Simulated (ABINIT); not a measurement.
# Al2Pd (Fm-3m) in ABINIT: a series of runs

The runs below take Al2Pd through band structure, equation of state, with PBEsol, LDA.

All numbers are computed with ABINIT 10.8.3 (patched build); they aren't measurements. Logs are shortened: lines on timing, memory, paths and dates and some standing lists are left out, and cuts for length are marked. The log counts tension as positive stress, the text compression.

## Step 1: The crystal as given

The structure is cubic, space group Fm-3m (No. 225). Conventional cell: a = 5.899 Å, b = 5.899 Å, c = 5.899 Å, α = 90.00°, β = 90.00°, γ = 90.00°. Pd (site symmetry m-3m) has 8 Al at 2.55 Å as nearest neighbours. Around Al (site symmetry -43m) lie 4 Pd at 2.55 Å.

The cell comes from a database or a generator and needn't be the stable form of this composition.

## Step 2: Band structure, PBEsol

File run.abi:

```
# Datasets: ground state, then fixed potential
ndtset 2

# Pseudopotentials
pp_dirpath "./"
pseudos "Pd.upf, Al.upf"

# Structure
acell 7.8825639438 7.8825639438 7.8825639438
rprim
     0.0000000000     0.7071067812     0.7071067812
     0.7071067812     0.0000000000     0.7071067812
     0.7071067812     0.7071067812     0.0000000000
ntypat 2
znucl 46 13
natom 3
typat 1 2 2
xred
     0.0000000000     0.0000000000     0.0000000000
     0.7500000000     0.7500000000     0.7500000000
     0.2500000000     0.2500000000     0.2500000000

# Plane-wave basis
ecut 41.0

# Exchange and correlation
ixc -116133

# Bands and occupations
occopt 3
tsmear 0.05 eV

# SCF cycle
nstep 100

# Output
iomode 3
prtwf 0
prteig 0
prtebands 0
prtden1 1
prtvha1 1
prtvclmb1 1
prtpot1 1
prtelf1 1

# Dataset 1
kptopt1 1
ngkpt1 8 8 8
nshiftk1 1
shiftk1 0.0 0.0 0.0
nband1 16
tolvrs1 1.0e-10

# Dataset 2: bands along G-X-W-K-G-L-U-W-L-K
iscf2 -2
getden2 1
nband2 22
nbdbuf2 4
tolwfr2 1.0e-11
kptopt2 -9
ndivsm2 6
prteig2 1
prtvol2 -3
kptbounds2
     0.0000000000     0.0000000000     0.0000000000
     0.5000000000     0.0000000000     0.5000000000
     0.5000000000     0.2500000000     0.7500000000
     0.3750000000     0.3750000000     0.7500000000
     0.0000000000     0.0000000000     0.0000000000
     0.5000000000     0.5000000000     0.5000000000
     0.6250000000     0.2500000000     0.6250000000
     0.5000000000     0.2500000000     0.7500000000
     0.5000000000     0.5000000000     0.5000000000
     0.3750000000     0.3750000000     0.7500000000
```

Potentials or basis: PseudoDojo NC SR PBEsol v0.4.1 standard.

On the command line:

```sh
> abinit run.abi > log 2>&1
```

run.abo:

```text
.Version 10.8.3 of ABINIT
 DATASET    1 : space group Fm -3 m (#225); Bravais cF (face-center cubic)
================================================================================
 Values of the parameters that define the memory need for DATASET  1.
     intxc =       0    ionmov =       0      iscf =       7    lmnmax =       6
     lnmax =       6     mgfft =      48  mpssoang =       3    mqgrid =    3001
     natom =       3  nloc_mem =       1    nspden =       1   nspinor =       1
    nsppol =       1      nsym =      48    n1xccc =    2501    ntypat =       2
    occopt =       3   xclevel =       2
       mpw =        4372          nfft =      110592          nkpt =          29
================================================================================
================================================================================

 DATASET    2 : space group Fm -3 m (#225); Bravais cF (face-center cubic)
================================================================================
 Values of the parameters that define the memory need for DATASET  2.
     intxc =       0    ionmov =       0      iscf =      -2    lmnmax =       6
     lnmax =       6     mgfft =      48  mpssoang =       3    mqgrid =    3001
     natom =       3  nloc_mem =       1    nspden =       1   nspinor =       1
    nsppol =       1      nsym =      48    n1xccc =    2501    ntypat =       2
    occopt =       3   xclevel =       2
       mpw =        4375          nfft =      110592          nkpt =         103
================================================================================
================================================================================

--------------------------------------------------------------------------------
------------- Echo of variables that govern the present computation ------------
--------------------------------------------------------------------------------
 -outvars: echo values of preprocessed input variables --------
            acell      7.8825639438E+00  7.8825639438E+00  7.8825639438E+00 Bohr
              amu      1.06420000E+02  2.69815390E+01
             ecut      4.10000000E+01 Hartree
           getden1          0
           getden2          1
             iscf1          7
             iscf2         -2
              ixc     -116133
           jdtset        1    2
           kptopt1          1
           kptopt2         -9
         kptrlatt        8    0    0      0    8    0      0    0    8
          kptrlen1     6.30605116E+01
          kptrlen2     3.00000000E+01
            natom           3
            nband1         16
            nband2         22
           nbdbuf1          0
           nbdbuf2          4
           ndtset           2
           ndivsm1          0
           ndivsm2          6
            ngfft          48      48      48
             nkpt1         29
             nkpt2        103
            nstep         100
             nsym          48
           ntypat           2
           occopt           3
        prtebands           0
           prteig1          0
           prteig2          1
           prtelf1          1
           prtelf2          0
           prtpot1          1
           prtpot2          0
         prtvclmb1          1
         prtvclmb2          0
           prtvha1          1
           prtvha2          0
           prtvol1          0
           prtvol2         -3
            prtwf           0
            rprim      0.0000000000E+00  7.0710678120E-01  7.0710678120E-01
                       7.0710678120E-01  0.0000000000E+00  7.0710678120E-01
                       7.0710678120E-01  7.0710678120E-01  0.0000000000E+00
           shiftk1     0.00000000E+00  0.00000000E+00  0.00000000E+00
           shiftk2     5.00000000E-01  5.00000000E-01  5.00000000E-01
          spgroup         225
           tolvrs1     1.00000000E-10
           tolvrs2     0.00000000E+00
           tolwfr1     0.00000000E+00
[... 232 lines left out ...]
  4.4999E-01  4.4999E-01  4.6943E-01  4.6943E-01  4.6943E-01  5.4227E-01
  5.4227E-01  5.4227E-01  6.2334E-01  6.2334E-01
 Non-SCF case, kpt    2 (  0.02941  0.00000  0.02941), residuals and eigenvalues=
  4.84E-12  1.38E-12  5.28E-12  9.47E-12  6.08E-12  4.92E-12  3.30E-12  7.39E-12
  4.80E-12  5.27E-12  2.19E-12  3.18E-12  5.00E-12  6.66E-12  8.36E-12  5.90E-12
  9.65E-12  8.28E-12  5.37E-12  7.55E-12  1.27E-04  1.95E-04
 -2.8303E+00 -1.5724E+00 -1.5724E+00 -1.5724E+00 -4.9226E-02  1.2439E-01
  1.2490E-01  1.2490E-01  1.6570E-01  1.6604E-01  4.1859E-01  4.3844E-01
[... 796 lines left out ...]
  6.94E-12  2.84E-12  2.57E-12  9.96E-13  8.89E-12  6.40E-12  4.59E-12  8.81E-12
  3.04E-12  5.12E-12  3.15E-12  9.07E-11  3.25E-07  7.51E-07
 -2.8303E+00 -1.5724E+00 -1.5724E+00 -1.5724E+00  7.8173E-02  9.1167E-02
  1.1704E-01  1.5537E-01  1.6501E-01  1.6702E-01  1.8879E-01  2.2641E-01
  2.8734E-01  4.0285E-01  5.1534E-01  5.4074E-01  6.0556E-01  6.4647E-01
  6.5740E-01  7.0205E-01  7.8133E-01  8.1208E-01
 Non-SCF case, kpt  103 (  0.37500  0.37500  0.75000), residuals and eigenvalues=
  8.59E-12  2.32E-12  4.29E-12  7.71E-12  4.29E-12  6.35E-12  2.08E-12  8.43E-12
  7.65E-12  4.35E-12  5.30E-12  1.13E-12  5.29E-12  4.47E-12  5.07E-12  5.26E-12
  3.03E-12  9.60E-12  6.33E-11  6.75E-09  1.56E-06  1.69E-05
 -2.8303E+00 -1.5724E+00 -1.5724E+00 -1.5724E+00  8.2468E-02  9.2364E-02
  1.1267E-01  1.5715E-01  1.6707E-01  1.6786E-01  1.8583E-01  2.2541E-01
  2.8119E-01  4.0110E-01  5.0036E-01  5.4822E-01  6.1959E-01  6.5038E-01
  6.6540E-01  7.1458E-01  7.8120E-01  7.9750E-01

--- !ResultsGS
iteration_state: {dtset: 2, }
comment   : Summary of ground state results
lattice_vectors:
- [  0.0000000,   5.5738144,   5.5738144, ]
- [  5.5738144,   0.0000000,   5.5738144, ]
- [  5.5738144,   5.5738144,   0.0000000, ]
lattice_lengths: [   7.88256,    7.88256,    7.88256, ]
lattice_angles: [ 60.000,  60.000,  60.000, ] # degrees, (23, 13, 12)
lattice_volume:   3.4632792E+02
convergence: {deltae:  0.000E+00, res2:  0.000E+00, residm:  9.987E-12, diffor:  0.000E+00, }
etotal    :  -1.39568962E+02
entropy   :   0.00000000E+00
fermie    :   3.02594482E-01
cartesian_stress_tensor: null
pressure_GPa: null
xred      :
- [  0.0000E+00,   0.0000E+00,   0.0000E+00, Pd]
- [  7.5000E-01,   7.5000E-01,   7.5000E-01, Al]
- [  2.5000E-01,   2.5000E-01,   2.5000E-01, Al]
cartesian_forces: null
force_length_stats: {min: null, max: null, mean: null, }
...

 Integrated electronic density in atomic spheres:
 ------------------------------------------------
 Atom  Sphere_radius  Integrated_density
    1        2.00000         15.33263405
    2        2.00000          0.88909109
    3        2.00000          0.88909109
================================================================================

 ----iterations are completed or convergence reached----

 Mean square residual over all n,k,spin=   50.160E-13; max=  99.871E-13
 reduced coordinates (array xred) for    3 atoms
       0.000000000000      0.000000000000      0.000000000000
       0.750000000000      0.750000000000      0.750000000000
       0.250000000000      0.250000000000      0.250000000000

 cartesian coordinates (angstrom) at end:
    1      0.00000000000000     0.00000000000000     0.00000000000000
    2      4.42430334863423     4.42430334863423     4.42430334863423
    3      1.47476778287808     1.47476778287808     1.47476778287808
 length scales=  7.882563943800  7.882563943800  7.882563943800 bohr
              =  4.171273199715  4.171273199715  4.171273199715 angstroms
 Eigenvalues (hartree) for nkpt= 103  k points:
 kpt#   1, nband= 22, wtk=  1.00000, kpt=  0.0000  0.0000  0.0000 (reduced coord)
  -2.83034   -1.57237   -1.57237   -1.57237   -0.04979    0.12472    0.12472    0.12472
   0.16593    0.16593    0.42001    0.44999    0.44999    0.44999    0.46943    0.46943
   0.46943    0.54227    0.54227    0.54227    0.62334    0.62334
 kpt#   2, nband= 22, wtk=  1.00000, kpt=  0.0294  0.0000  0.0294 (reduced coord)
  -2.83034   -1.57237   -1.57237   -1.57237   -0.04923    0.12439    0.12490    0.12490
   0.16570    0.16604    0.41859    0.43844    0.43844    0.44803    0.47204    0.48155
   0.48155    0.53489    0.54294    0.54294    0.62369    0.63149
 kpt#   3, nband= 22, wtk=  1.00000, kpt=  0.0588  0.0000  0.0588 (reduced coord)
  -2.83034   -1.57237   -1.57237   -1.57237   -0.04753    0.12342    0.12545    0.12545
   0.16501    0.16637    0.41504    0.42118    0.42118    0.44220    0.47914    0.50050
   0.50050    0.51820    0.54498    0.54498    0.62303    0.64724
 kpt#   4, nband= 22, wtk=  1.00000, kpt=  0.0882  0.0000  0.0882 (reduced coord)
  -2.83034   -1.57238   -1.57237   -1.57237   -0.04470    0.12185    0.12636    0.12636
   0.16387    0.16690    0.40382    0.40382    0.41060    0.43255    0.48943    0.49912
   0.52059    0.52059    0.54846    0.54846    0.62247    0.65949
 kpt#   5, nband= 22, wtk=  1.00000, kpt=  0.1176  0.0000  0.1176 (reduced coord)
[... 381 lines left out ...]
   0.16678    0.16787    0.18592    0.24614    0.30246    0.40755    0.52162    0.54703
   0.56887    0.63903    0.64942    0.66669    0.80822    0.82095
 kpt# 101, nband= 22, wtk=  1.00000, kpt=  0.4000  0.4000  0.7000 (reduced coord)
  -2.83033   -1.57244   -1.57242   -1.57239    0.07202    0.08929    0.12184    0.15239
   0.16518    0.16720    0.18840    0.23375    0.29453    0.40498    0.53111    0.53181
   0.58730    0.64620    0.65204    0.68139    0.79221    0.82478
 kpt# 102, nband= 22, wtk=  1.00000, kpt=  0.3875  0.3875  0.7250 (reduced coord)
  -2.83033   -1.57244   -1.57242   -1.57240    0.07817    0.09117    0.11704    0.15537
   0.16501    0.16702    0.18879    0.22641    0.28734    0.40285    0.51534    0.54074
   0.60556    0.64647    0.65740    0.70205    0.78133    0.81208
 kpt# 103, nband= 22, wtk=  1.00000, kpt=  0.3750  0.3750  0.7500 (reduced coord)
  -2.83033   -1.57244   -1.57242   -1.57240    0.08247    0.09236    0.11267    0.15715
   0.16707    0.16786    0.18583    0.22541    0.28119    0.40110    0.50036    0.54822
   0.61959    0.65038    0.66540    0.71458    0.78120    0.79750

== END DATASET(S) ==============================================================
================================================================================

 -outvars: echo values of variables after computation  --------
            acell      7.8825639438E+00  7.8825639438E+00  7.8825639438E+00 Bohr
           etotal1    -1.3956896160E+02
            fcart1    -3.9313836594E-32 -3.9313836594E-32  3.9313836594E-32
                       7.8627673187E-32  7.8627673187E-32 -7.8627673187E-32
                      -3.9313836594E-32 -3.9313836594E-32  3.9313836594E-32
            rprim      0.0000000000E+00  7.0710678120E-01  7.0710678120E-01
                       7.0710678120E-01  0.0000000000E+00  7.0710678120E-01
                       7.0710678120E-01  7.0710678120E-01  0.0000000000E+00
           strten1     2.4248784398E-05  2.4248784398E-05  2.4248784398E-05
                       0.0000000000E+00  0.0000000000E+00  0.0000000000E+00
           xangst      0.0000000000E+00  0.0000000000E+00  0.0000000000E+00
                       4.4243033486E+00  4.4243033486E+00  4.4243033486E+00
                       1.4747677829E+00  1.4747677829E+00  1.4747677829E+00
             xred      0.0000000000E+00  0.0000000000E+00  0.0000000000E+00
                       7.5000000000E-01  7.5000000000E-01  7.5000000000E-01
                       2.5000000000E-01  2.5000000000E-01  2.5000000000E-01
 Calculation completed.
```

Wall time 4.4 min (1 thread of Arm Neoverse V1, shared host); peak memory 0.23 GiB.

Results:

* Free energy: -3797.8649 eV
* Pressure: -0.7 GPa
* Band gap on the k mesh: none (metal or under the smearing width)
* Valence electrons inside the program's atomic spheres: Pd 15.33; Al 0.89

Levels at the corners of the path, in eV from the Fermi level:
```tsv
point	band 10	band 11	band 12	band 13	band 14	band 15
Γ	-3.72	3.20	4.01	4.01	4.01	4.54
X	-3.35	-2.80	-1.45	-1.45	2.18	3.10
W	-3.10	-2.86	-2.86	-1.19	4.84	4.84
K	-3.67	-3.18	-2.10	-0.58	2.68	5.38
Γ	-3.72	3.20	4.01	4.01	4.01	4.54
L	-3.56	-3.37	1.21	1.21	3.89	4.38
U	-3.67	-3.18	-2.10	-0.58	2.68	5.38
W	-3.10	-2.86	-2.86	-1.19	4.84	4.84
L	-3.56	-3.37	1.21	1.21	3.89	4.38
K	-3.67	-3.18	-2.10	-0.58	2.68	5.38
```

## Step 3: Equation of state, LDA

File run.abi:

```
# Datasets: one volume each
ndtset 7
getwfk -1
scalecart1 3*0.9795861087
scalecart2 3*0.9864848297
scalecart3 3*0.9932883884
scalecart4 3*1.0000000000
scalecart5 3*1.0066227096
scalecart6 3*1.0131594038
scalecart7 3*1.0196128224

# Pseudopotentials
pp_dirpath "./"
pseudos "Pd.LDA_PW-JTH.xml, Al.LDA_PW-JTH.xml"

# Structure
acell 7.8825639438 7.8825639438 7.8825639438
rprim
     0.0000000000     0.7071067812     0.7071067812
     0.7071067812     0.0000000000     0.7071067812
     0.7071067812     0.7071067812     0.0000000000
ntypat 2
znucl 46 13
natom 3
typat 1 2 2
xred
     0.0000000000     0.0000000000     0.0000000000
     0.7500000000     0.7500000000     0.7500000000
     0.2500000000     0.2500000000     0.2500000000

# Plane-wave basis
ecut 22.0
pawecutdg 44.0

# k points
kptopt 1
ngkpt 8 8 8
nshiftk 1
shiftk 0.0 0.0 0.0

# Exchange and correlation
ixc 7

# Bands and occupations
nband 16
occopt 3
tsmear 0.05 eV

# SCF cycle
nstep 100
tolvrs 1.0e-9

# Output
iomode 3
prtwf 1
prtden 0
prteig 0
prtebands 0
```

Potentials or basis: JTH PAW LDA v2.0.

On the command line:

```sh
> abinit run.abi > log 2>&1
```

Run time: 5.8 min. Hardware: 1 thread of Arm Neoverse V1, shared host; peak memory 0.16 GiB.

The run converged. Its results:

```
Equilibrium volume                      : 16.60 Å³/atom
Bulk modulus                            : 125 GPa
Pressure derivative of the bulk modulus : 4.3
```

Energy against volume, from the lowest point:
| volume (Å³/atom) | energy (meV/atom) |
| --- | --- |
| 16.080 | 6.14 |
| 16.423 | 0.16 |
| 16.765 | 0.00 |
| 17.107 | 5.10 |
| 17.449 | 14.89 |
| 17.791 | 28.91 |
| 18.133 | 46.70 |

Caveat: pressures at fixed basis lie under the slope of the energies.
